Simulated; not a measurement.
# TiRe: response to strain

TiRe is deformed so: zz strain of +1 %. What stress and forces result, by LAPW, PAW and all-electron datasets made for the crystal?

Computed with an electronic-structure code (DFT PBEsol, scalar-relativistic, unless a step's input says otherwise).

## Step 1: The starting structure

It takes space group Pm-3m (No. 221, cubic). The conventional cell has a = 3.118 Å, b = 3.118 Å, c = 3.118 Å, α = 90.00°, β = 90.00°, γ = 90.00°. Around Ti (site symmetry m-3m) lie 8 Re at 2.70 Å. Around Re (site symmetry m-3m) lie 8 Ti at 2.70 Å.

As a file:

```
CELL_PARAMETERS angstrom
3.11800 0.00000 0.00000
0.00000 3.11800 0.00000
0.00000 0.00000 3.11800
ATOMIC_POSITIONS crystal
Ti 0.50000 0.50000 0.50000
Re 0.00000 0.00000 0.00000
```

Atoms are numbered in the order of the input: Ti1, Re2.

## Step 2: The deformed structure

Space group Pm-3m before, P4/mmm after.

## Step 3: Full-potential LAPW

input.yaml

```yaml
crystal:
  lattice:
    - [3.118, 0.0, 0.0]
    - [0.0, 3.118, 0.0]
    - [0.0, 0.0, 3.14918]
  atoms:
    - { symbol: Ti, position: [0.5, 0.5, 0.5] }
    - { symbol: Re, position: [0.0, 0.0, 0.0] }
kpoints:
  mp_grid: { grid: [13, 13, 13] }
  band_path:
    path:
      - [0.0, 0.0, 0.0]
      - [0.0, 0.5, 0.0]
      - [0.5, 0.5, 0.0]
      - [0.0, 0.0, 0.0]
      - [0.0, 0.0, 0.5]
      - [0.0, 0.5, 0.5]
      - [0.5, 0.5, 0.5]
      - [0.0, 0.0, 0.5]
      - [0.0, 0.5, 0.0]
    npoints: 5
scf:
  occupations: { method: fermi_dirac, width: 0.05 }
hamiltonian:
  xc: pbesol
  pseudopotentials: { kind: all_electron, lapw: { basis_error: 0.001 } }
output:
  forces: true
  stress: true
  eigenvalues: true
```

On the command line:

```console
dft run input.yaml --threads 1 --pin off --max-ram 3072MiB --backend cpu --events-out ev --progress --plain --runs-dir out
```

Standard output, cut to the lines that bear on the results:

```text
LAPW: plane waves up to 8.362 Å⁻¹, error target 1.0e-3 eV per atom; small_component_spin mean_spin; Ti in spheres of 1.311 Å, 12 of its electrons in bands, Dirac shells []; Re in spheres of 1.398 Å, 39 of its electrons in bands, Dirac shells []
[...]
Pseudopotentials: kind: all_electron
Pseudopotential: Ti, LAPW, valence charge 12, Koelling and Harmon's equation, gaussian nucleus
Pseudopotential: Re, LAPW, valence charge 39, Koelling and Harmon's equation, gaussian nucleus
Functional definition: PBEsol
[...]
Crystal: 2 atoms, lattice volume = 30.616 Å³
Basis set: ecut = 266.4054012423533 eV, 305 PW (Γ), exchange–correlation at level 2
Bands: 31, of which v1, the nominal top of the filled ones, is band 26 counted from 1 (25 counted from 0)
Symmetry: 16 space group operations
Space group: P4/mmm (ITA 123), of the structure as read, at distance tolerance 3.1e-5 Å
k-points: 196 of 2197
[...]
SCF iter   1: F=—  HF=-477230.903016 eV  |F-HF|=—  |Δ(HF+E_count)|=         —  Δρ=2.91e-2  dr2=1.40e-1  ethr=2.71e-4  ⟨swp⟩=2.7  Hψ=39601  notcnv=0
[...]
the basis was enlarged: its passes take 689.3 KiB over the memory plan, 1 of 1 planned eigensolver slots
[...]
SCF iter   9: F=-477230.479893 eV  HF=-477230.479893 eV  |F-HF|=2.76e-8  |Δ(HF+E_count)|=   1.47e-7  Δρ=9.24e-6  dr2=1.95e-8  ethr=3.80e-9  ⟨swp⟩=2.0  Hψ=18373  notcnv=0
[...]
NSCF: frozen V_eff on 41 k-points
SCF converged after 9 iterations
Free energy (F): -477230.479893 eV
[...]
E sigma→0 (E₀):  -477230.473519 eV
Entropy (-TS):   -0.012748 eV (-6.374 meV/atom)
Fermi energy:    22.003218 eV
[...]
--- Forces (eV/Å), atoms counted from 1 ---
  atom   1  Ti     0.00000000     0.00000000     0.00000000
  atom   2  Re     0.00000000    -0.00000000     0.00000000
[...]
--- Stress (GPa, compression-positive) ---
       -9.248308       0.000000       0.000000
        0.000000      -9.248308       0.000000
        0.000000       0.000000     -10.883904
  P = ⅓ Tr σ = -9.7935 GPa (-97.935 kbar)
--- Band table (eV; the first three rows and the last of 196) ---
[...]
```

Run time: 69 s. Hardware: 1 thread of Arm Neoverse V1, shared host; peak memory 0.74 GiB.

Result: pressure -9.79 GPa; no gap.

## Step 4: PAW with frozen cores

input.yaml

```yaml
crystal:
  lattice:
    - [3.118, 0.0, 0.0]
    - [0.0, 3.118, 0.0]
    - [0.0, 0.0, 3.14918]
  atoms:
    - { symbol: Ti, position: [0.5, 0.5, 0.5] }
    - { symbol: Re, position: [0.0, 0.0, 0.0] }
kpoints:
  mp_grid: { grid: [13, 13, 13] }
scf:
  occupations: { method: fermi_dirac, width: 0.05 }
hamiltonian:
  xc: pbesol
  pseudopotentials: { kind: paw }
output:
  forces: true
  stress: true
  eigenvalues: true
  efg: { contact_densities: true }
```

On the command line:

```console
dft run input.yaml --threads 1 --pin off --max-ram 3072MiB --backend cpu --events-out ev --progress --plain --runs-dir out
```

Standard output, cut to the lines that bear on the results:

```text
Re: output.efg is read without spin–orbit coupling, which moves field gradients at and beside such atoms by some per cent and up to a factor of two; PAW files take it under magnetization.noncollinear and magnetization.spin_orbit
[...]
Pseudopotentials: kind: paw
Pseudopotential: Ti, paw, valence charge 12, recommended cutoff 420 eV (normal)
Pseudopotential: Re, paw, valence charge 15, recommended cutoff 420 eV (normal)
[... 1 set-up line as earlier in the session ...]
[...]
Crystal: 2 atoms, lattice volume = 30.616 Å³
Basis set: ecut = 420 eV, 619 PW (Γ), exchange–correlation on 48×48×48 points (8 copies of the dense FFT grid, shifted against one another)
Bands: 18, of which v1, the nominal top of the filled ones, is band 14 counted from 1 (13 counted from 0)
[... 2 set-up lines as earlier in the session ...]
k-points: 196 of 2197
[...]
  atom   1  Ti     0.00000000    -0.00000000     0.00000000
  atom   2  Re     0.00000000     0.00000000     0.00000000
[...]
--- Stress (GPa, compression-positive) ---
       -9.262911       0.000000       0.000000
        0.000000      -9.262911       0.000000
        0.000000       0.000000     -10.899196
  P = ⅓ Tr σ = -9.8083 GPa (-98.083 kbar)
--- PAW observables at the nuclei: V_zz in 10²¹ V/m², potentials from the cell's mean, atoms counted from 1 ---
  atom   1  Ti V_zz =    +0.032683   η = 0.0000   by run symmetry: allowed
            electrostatic potential = -2540.148750 V   contact ρ = 56644.415138 e/Å³
  atom   2  Re V_zz =    +0.986493   η = 0.0000   by run symmetry: allowed
            electrostatic potential = -15135.882180 V   contact ρ = 9531533.979030 e/Å³
--- Band table (eV; the first three rows and the last of 196) ---
  k-point 0: bands = ["-60.6199", "-37.3210", "-22.4457", "-22.4355", "-22.4355", "-13.6047", "-13.5952", "-13.5952", "10.8997", "14.3919", "14.4114", "18.4633", "18.4633", "18.5641", "21.3273", "21.4464", "23.2132", "23.2432"]
[...]
```

Wall time 8.2 s (1 thread of Arm Neoverse V1, shared host); peak memory 0.44 GiB.

Read from it: pressure -9.81 GPa; no gap; Vzz Ti1 0.03 (η = 0.00), Re2 0.99 (η = 0.00) (10²¹ V/m²).

## Step 5: Datasets made for this crystal

Edit input.yaml of step 4 so:

```diff
@@ -14,3 +14,3 @@
   xc: pbesol
-  pseudopotentials: { kind: paw }
+  pseudopotentials: { kind: all_electron, datasets: crystal }
 output:
```

On the command line:

```console
dft run input.yaml --threads 1 --pin off --max-ram 3072MiB --backend cpu --events-out ev --progress --plain --runs-dir out
```

Standard output, cut to the lines that bear on the results:

```text
[...]
band count auto-derived: 28 (N_el = 41.0; filled up to band 21; 25 by the electrons, moments and atoms)
Re: output.efg is read without spin–orbit coupling, which moves field gradients at and beside such atoms by some per cent and up to a factor of two; PAW files take it under magnetization.noncollinear and magnetization.spin_orbit
[...]
[... 1 set-up line as earlier in the session ...]
Pseudopotential: Ti, paw, valence charge 12, recommended cutoff 460 eV (normal), Koelling and Harmon's equation, gaussian nucleus
Pseudopotential: Re, paw, valence charge 29, recommended cutoff 460 eV (normal), Koelling and Harmon's equation, gaussian nucleus
[... 1 set-up line as earlier in the session ...]
[...]
Crystal: 2 atoms, lattice volume = 30.616 Å³
Basis set: ecut = 460 eV, 707 PW (Γ), exchange–correlation on 48×48×48 points (8 copies of the dense FFT grid, shifted against one another)
[...]
Fermi energy:    22.003194 eV
[...]
  The terms above E_closure are by the made datasets' own strengths, without shells solved beside the bands.
--- Forces (eV/Å), atoms counted from 1 ---
  atom   1  Ti     0.00000000     0.00000000     0.00000000
  atom   2  Re    -0.00000000    -0.00000000     0.00000000
[...]
--- Stress (GPa, compression-positive) ---
       -9.247968       0.000000       0.000000
        0.000000      -9.247968       0.000000
        0.000000       0.000000     -10.883396
  P = ⅓ Tr σ = -9.7931 GPa (-97.931 kbar)
--- PAW observables at the nuclei: V_zz in 10²¹ V/m², potentials from the cell's mean, atoms counted from 1 ---
  atom   1  Ti V_zz =    +0.030629   η = 0.0000   by run symmetry: allowed
            electrostatic potential = -2538.670444 V   contact ρ = 56691.348122 e/Å³
  atom   2  Re V_zz =    +0.958770   η = 0.0000   by run symmetry: allowed
            electrostatic potential = -15133.011521 V   contact ρ = 9526493.419214 e/Å³
--- Band table (eV; the first three rows and the last of 196) ---
[... band rows left out ...]
[...]
```

Wall time 59 s (1 thread of Arm Neoverse V1, shared host); peak memory 1.1 GiB.

Read from it: pressure -9.79 GPa; no gap; Vzz Ti1 0.03 (η = 0.00), Re2 0.96 (η = 0.00) (10²¹ V/m²).

## Step 6: Stress and forces compared

Stress (GPa, compression positive):

```csv
method,xx,yy,zz,yz,xz,xy
LAPW,-9.25,-9.25,-10.88,0.00,0.00,0.00
PAW,-9.26,-9.26,-10.90,0.00,0.00,0.00
crystal datasets,-9.25,-9.25,-10.88,0.00,0.00,0.00
```

| method | pressure (GPa) | Vzz Ti1 (10²¹ V/m²) | Vzz Re2 (10²¹ V/m²) | SCF cycles, all passes |
| --- | --- | --- | --- | --- |
| LAPW | -9.79 | – | – | 9 |
| PAW | -9.81 | 0.03 | 0.99 | 6 |
| crystal datasets | -9.79 | 0.03 | 0.96 | 12 |

## Step 7: Outcome

```
                                 quantity                                              value
                                 pressure  LAPW -9.79, PAW -9.81, crystal datasets -9.79 GPa
largest shear or deviatoric stress (LAPW)                                           1.09 GPa
```

**Reading.** The largest part of the stress beyond the pressure is 1.09 GPa in size, in the zz component; the atoms are carried along and not relaxed. No run of the undeformed cell stands beside it, so the pressure holds what the given cell had before the change. PAW: stress within 0.02 GPa of LAPW. Crystal datasets: stress within 0.01 GPa of LAPW. Spin-orbit coupling is left out, though the cell holds Re; in elements this heavy it can shift bands and gaps by tenths of an eV.
